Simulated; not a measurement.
# CH₃ClF₃NW: a spread of methods and bases, part 2 of 2

Gaussian basis; the settings change from run to run. Earlier steps stand in the parts before.

## 6. r2SCANh/def2-TZVPP

Set apart from the defaults: atoms shaken by 0.03 Å, density fitting with def2-universal-jkfit, D3(BJ) with three-body dispersion, high accuracy.

File in.yaml:

```yaml
crystal:
  periodic: [false, false, false]
  atoms:
    - {symbol: C, position_ang: [0.590658, -1.697479, -0.048843]}
    - {symbol: N, position_ang: [0.094344, -0.341789, 0.015719]}
    - {symbol: W, position_ang: [-0.416574, 1.254983, 0.034959]}
    - {symbol: F, position_ang: [-2.295100, 1.217970, 0.102477]}
    - {symbol: F, position_ang: [-0.637486, 1.670598, -1.766142]}
    - {symbol: F, position_ang: [-0.507322, 1.633265, 1.890436]}
    - {symbol: Cl, position_ang: [1.529179, 2.437508, -0.016574]}
    - {symbol: H, position_ang: [1.614620, -1.756302, -0.095034]}
    - {symbol: H, position_ang: [0.158888, -2.274729, 0.862124]}
    - {symbol: H, position_ang: [0.069447, -2.207851, -0.981223]}
basis:
  gaussian: {orbitals: def2-TZVPP, fitting: {mean_field: def2-universal-jkfit}}
hamiltonian: {xc: {name: r2SCANh}, dispersion: d3bjatm}
accuracy: high
```

Launch:

```
$ dft run in.yaml --threads 4 --pin off --events-out ev --progress --plain --max-ram 11315MiB
```

Log (excerpt; [...] marks lines left out):

```text
Functional definition: r2SCANh
  name "r2SCANh"
  cite "Bursch, Neugebauer, Ehlert & Grimme, J. Chem. Phys. 156, 134105 (2022) doi:10.1063/5.0086040"
  cite "Furness, Kaplan, Ning, Perdew & Sun, J. Phys. Chem. Lett. 11, 8208 (2020) doi:10.1021/acs.jpclett.0c02405"
  cite "Furness, Kaplan, Ning, Perdew & Sun, J. Phys. Chem. Lett. 11, 9248 (2020) doi:10.1021/acs.jpclett.0c03077"
  parent r2scan
[...]
792 factors; integrals over basis functions are off by at most 1.6e0 eV
[...]
mean field -25080.97411365 eV, -921.7087981820 hartree, gradient 5.2e-8 eV, S^2 0.000000; 0 other end points of the search recorded, 0 dependent functions left out
reference -25080.97411473 eV, -921.7087982215 hartree; 37, 37 occupied and 258, 258 virtual orbitals, 792 factors
Total energy: -25081.05241365 eV, -921.7116756537 hartree
```

Wall time 20 s (4 threads of Arm Neoverse V1, shared host); peak memory 0.79 GiB.

## 7. B2PLYP/ANO-RCC-VTZP

This run has a point charge of 0.50 e beside it, high accuracy.

File in.yaml:

```yaml
crystal:
  periodic: [false, false, false]
  atoms:
    - {symbol: C, position_ang: [0.514231, -1.711432, -0.064734]}
    - {symbol: N, position_ang: [0.073526, -0.368698, -0.011159]}
    - {symbol: W, position_ang: [-0.436056, 1.253140, 0.051550]}
    - {symbol: F, position_ang: [-2.302526, 1.205219, 0.143219]}
    - {symbol: F, position_ang: [-0.690118, 1.704495, -1.740993]}
    - {symbol: F, position_ang: [-0.509907, 1.621197, 1.879278]}
    - {symbol: Cl, position_ang: [1.532000, 2.434848, -0.017385]}
    - {symbol: H, position_ang: [1.606531, -1.735140, -0.115596]}
    - {symbol: H, position_ang: [0.188695, -2.249417, 0.829383]}
    - {symbol: H, position_ang: [0.106723, -2.205313, -0.950662]}
basis:
  gaussian: {orbitals: ANO-RCC-VTZP, point_charges: [{charge: 0.50, position_ang: [5.561, 0.259, -0.190]}]}
hamiltonian: {xc: {name: B2PLYP}}
accuracy: high
```

The command is unchanged.

Log (excerpt; [...] marks lines left out):

```text
Functional definition: B2PLYP
  name "B2PLYP"
  cite "Grimme, J. Chem. Phys. 124, 034108 (2006) doi:10.1063/1.2148954"
  cite "Becke, Phys. Rev. A 38, 3098 (1988) doi:10.1103/PhysRevA.38.3098"
  cite "Lee, Yang & Parr, Phys. Rev. B 37, 785 (1988) doi:10.1103/PhysRevB.37.785"
[...]
6331 factors; integrals over basis functions are off by at most 5.8e-9 eV
[...]
mean field -462589.26591976 eV, -16999.8419682849 hartree, gradient 6.0e-8 eV, S^2 0.000000; 0 other end points of the search recorded, 0 dependent functions left out
33 core orbitals not correlated: weight in the atoms' cores, before any rotation towards them, 1.000 or more for the frozen orbitals, at most 0.000 for the correlated occupied ones
reference -462589.26595395 eV, -16999.8419695415 hartree; 34, 34 occupied and 263, 263 virtual orbitals, 6331 factors
second order -89.43718230 eV of doubles, -0.00000000 eV of singles
Total energy: -462613.41399317 eV, -17000.7293936147 hartree
Relativity: scalar
```

Run time: 5.3 min. Hardware: 4 threads of Arm Neoverse V1, shared host; peak memory 5.6 GiB.

## 8. HSE06/def2-TZVPP

Set apart from the defaults: atoms shaken by 0.15 Å.

File in.yaml:

```yaml
crystal:
  periodic: [false, false, false]
  atoms:
    - {symbol: C, position_ang: [0.335441, -1.804005, 0.148761]}
    - {symbol: N, position_ang: [0.036143, -0.548742, -0.038107]}
    - {symbol: W, position_ang: [-0.316270, 1.264582, 0.091913]}
    - {symbol: F, position_ang: [-2.172867, 1.276372, 0.158051]}
    - {symbol: F, position_ang: [-0.680678, 1.556305, -1.625040]}
    - {symbol: F, position_ang: [-0.416004, 1.655979, 1.949109]}
    - {symbol: Cl, position_ang: [1.583171, 2.463196, 0.159687]}
    - {symbol: H, position_ang: [1.956010, -1.915980, 0.002379]}
    - {symbol: H, position_ang: [0.347285, -1.982162, 0.970744]}
    - {symbol: H, position_ang: [-0.218151, -1.926558, -0.894743]}
basis:
  gaussian: {orbitals: def2-TZVPP}
hamiltonian: {xc: {name: HSE06}}
output: {forces: true}
```

Same command.

Log (excerpt; [...] marks lines left out):

```text
Functional definition: HSE06
  name "HSE06"
  cite "Heyd, Scuseria & Ernzerhof, J. Chem. Phys. 118, 8207 (2003) doi:10.1063/1.1564060"
  cite "Krukau, Vydrov, Izmaylov & Scuseria, J. Chem. Phys. 125, 224106 (2006) doi:10.1063/1.2404663"
  cite "Heyd & Scuseria, J. Chem. Phys. 120, 7274 (2004) doi:10.1063/1.1668634"
  cite "Ernzerhof & Perdew, J. Chem. Phys. 109, 3313 (1998) doi:10.1063/1.476928"
  cite "Perdew, Burke & Ernzerhof, Phys. Rev. Lett. 77, 3865 (1996) doi:10.1103/PhysRevLett.77.3865"
  parent pbe
[...]
  # The whole range is PBE's own exchange, as in plane waves. The composition of these papers is wPBEh.
[...]
1705 factors; their error is unknown
118 factors; integrals over basis functions are off by at most 3.9e-7 eV
[...]
Atom 0 at     0.335441    -1.804005     0.148761 Å, force     3.644003     3.237876   -20.098154 eV/Å
Atom 1 at     0.036143    -0.548742    -0.038107 Å, force    -0.752722    10.895553     1.450243 eV/Å
Atom 2 at    -0.316270     1.264582     0.091913 Å, force     0.362950    -6.311416     2.830106 eV/Å
Atom 3 at    -2.172867     1.276372     0.158051 Å, force    -0.456965     0.149789     0.644775 eV/Å
Atom 4 at    -0.680678     1.556305    -1.625040 Å, force     0.170122     1.028362    -2.960098 eV/Å
Atom 5 at    -0.416004     1.655979     1.949109 Å, force    -0.249705    -0.244160    -0.798511 eV/Å
Atom 6 at     1.583171     2.463196     0.159687 Å, force     0.623240     0.253352    -0.438246 eV/Å
Atom 7 at     1.956010    -1.915980     0.002379 Å, force    -3.617578    -0.037829    -0.076378 eV/Å
Atom 8 at     0.347285    -1.982162     0.970744 Å, force    -0.841068    -5.818563    17.273258 eV/Å
Atom 9 at    -0.218151    -1.926558    -0.894743 Å, force     1.117724    -3.152963     2.173003 eV/Å
Dipole moment:     0.210658    -0.380693    -0.120040 e Å
```

Run time: 10 s. Hardware: 4 threads of Arm Neoverse V1, shared host; peak memory 1.1 GiB.

Largest force 20.681 eV/Å, dipole 2.17 D.

## 9. LC-wPBE/def2-TZVP

File in.yaml:

```yaml
crystal:
  periodic: [false, false, false]
  atoms:
    - {symbol: C, position_ang: [0.514231, -1.711432, -0.064734]}
    - {symbol: N, position_ang: [0.073526, -0.368698, -0.011159]}
    - {symbol: W, position_ang: [-0.436056, 1.253140, 0.051550]}
    - {symbol: F, position_ang: [-2.302526, 1.205219, 0.143219]}
    - {symbol: F, position_ang: [-0.690118, 1.704495, -1.740993]}
    - {symbol: F, position_ang: [-0.509907, 1.621197, 1.879278]}
    - {symbol: Cl, position_ang: [1.532000, 2.434848, -0.017385]}
    - {symbol: H, position_ang: [1.606531, -1.735140, -0.115596]}
    - {symbol: H, position_ang: [0.188695, -2.249417, 0.829383]}
    - {symbol: H, position_ang: [0.106723, -2.205313, -0.950662]}
basis:
  gaussian: {orbitals: def2-TZVP}
hamiltonian: {xc: {name: LC-wPBE}}
output: {forces: true}
```

Same command.

Log (excerpt; [...] marks lines left out):

```text
Functional definition: LC-wPBE
  name "LC-wPBE"
  cite "Vydrov & Scuseria, J. Chem. Phys. 125, 234109 (2006) doi:10.1063/1.2409292"
  cite "Heyd & Scuseria, J. Chem. Phys. 120, 7274 (2004) doi:10.1063/1.1668634"
  cite "Ernzerhof & Perdew, J. Chem. Phys. 109, 3313 (1998) doi:10.1063/1.476928"
  cite "Perdew, Burke & Ernzerhof, Phys. Rev. Lett. 77, 3865 (1996) doi:10.1103/PhysRevLett.77.3865"
  parent pbe
[...]
1515 factors; their error is unknown
425 factors; integrals over basis functions are off by at most 2.6e-5 eV
[...]
mean field -25077.46406639 eV, -921.5798063243 hartree, gradient 5.2e-5 eV, S^2 0.000000; 0 other end points of the search recorded, 0 dependent functions left out
[...]
reference -25077.46406640 eV, -921.5798063246 hartree; 37, 37 occupied and 213, 213 virtual orbitals, 1515 factors
Total energy: -25077.46406640 eV, -921.5798063246 hartree
Atom 0 at     0.514231    -1.711432    -0.064734 Å, force     0.103611    -0.308534    -0.011940 eV/Å
Atom 1 at     0.073526    -0.368698    -0.011159 Å, force    -0.336318     1.070942     0.040287 eV/Å
Atom 2 at    -0.436056     1.253140     0.051550 Å, force     0.220089    -0.835126    -0.027525 eV/Å
Atom 3 at    -2.302526     1.205219     0.143219 Å, force     0.107546     0.012095    -0.004222 eV/Å
Atom 4 at    -0.690118     1.704495    -1.740993 Å, force     0.036607    -0.006289     0.144277 eV/Å
Atom 5 at    -0.509907     1.621197     1.879278 Å, force     0.016600    -0.001868    -0.145711 eV/Å
Atom 6 at     1.532000     2.434848    -0.017385 Å, force    -0.104291    -0.033919     0.000162 eV/Å
Atom 7 at     1.606531    -1.735140    -0.115596 Å, force    -0.088628     0.011386     0.004396 eV/Å
Atom 8 at     0.188695    -2.249417     0.829383 Å, force     0.019432     0.047242    -0.064475 eV/Å
Atom 9 at     0.106723    -2.205313    -0.950662 Å, force     0.025351     0.044070     0.064750 eV/Å
Dipole moment:     0.235947    -0.740133    -0.029395 e Å
```

It took 5 s on 4 threads of Arm Neoverse V1, shared host.

Largest force 1.123 eV/Å, dipole 3.73 D.

## 10. The runs in one table

| level | charge | multiplicity | geometry | functions | energy (eV) | time |
| --- | --- | --- | --- | --- | --- | --- |
| r2SCAN50/ANO-RCC-VTZP | 0 | 1 | relaxed | 330 | -462628.428 | 81 s |
| SVWN5/def2-SVP | -1 | 2 | relaxed | 135 | -24995.648 | 2.8 s |
| BLYP/ANO-RCC-VTZP | 0 | 1 | scaled | 330 | -462672.377 | 44 s |
| HSE06/def2-TZVP | 0 | 1 | relaxed | 250 | -25070.752 | 7.5 s |
| r2SCANh/def2-TZVPP | 0 | 1 | shaken | 295 | -25081.052 | 20 s |
| B2PLYP/ANO-RCC-VTZP | 0 | 1 | relaxed, point charge | 330 | -462613.414 | 5.3 min |
| HSE06/def2-TZVPP | 0 | 1 | shaken | 295 | -25064.948 | 10 s |
| LC-wPBE/def2-TZVP | 0 | 1 | relaxed | 250 | -25077.464 | 5 s |

## 11. Results

The summary covers parts 1 to 2.

```
                                         quantity                         value
                                             runs                             8
                                         quickest         SVWN5/def2-SVP, 2.8 s
                                          slowest  B2PLYP/ANO-RCC-VTZP, 5.3 min
spread of total energies, same state and geometry                   437557.7 eV
                  dipole, same state and geometry                3.73 to 4.12 D
```

Run time spans a factor of 113, from SVWN5/def2-SVP to B2PLYP/ANO-RCC-VTZP. The jobs differ in tasks and options as well as level. The totals spread over 437558 eV; they can't be compared across methods or bases. Some of these runs are scalar-relativistic and others not, which shifts the totals of all-electron atoms past neon by several eV an atom and more; core potentials, where a basis has them, take the core out of the total altogether. At the PBE0-D4/def2-TZVP geometry and in the same state, the sound runs without point charges leave forces up to 1.85 eV/Å (r2SCAN50/ANO-RCC-VTZP), against 20.7 eV/Å where the atoms were moved. At that geometry and state the dipole changes by 10 % between the lowest and highest value.
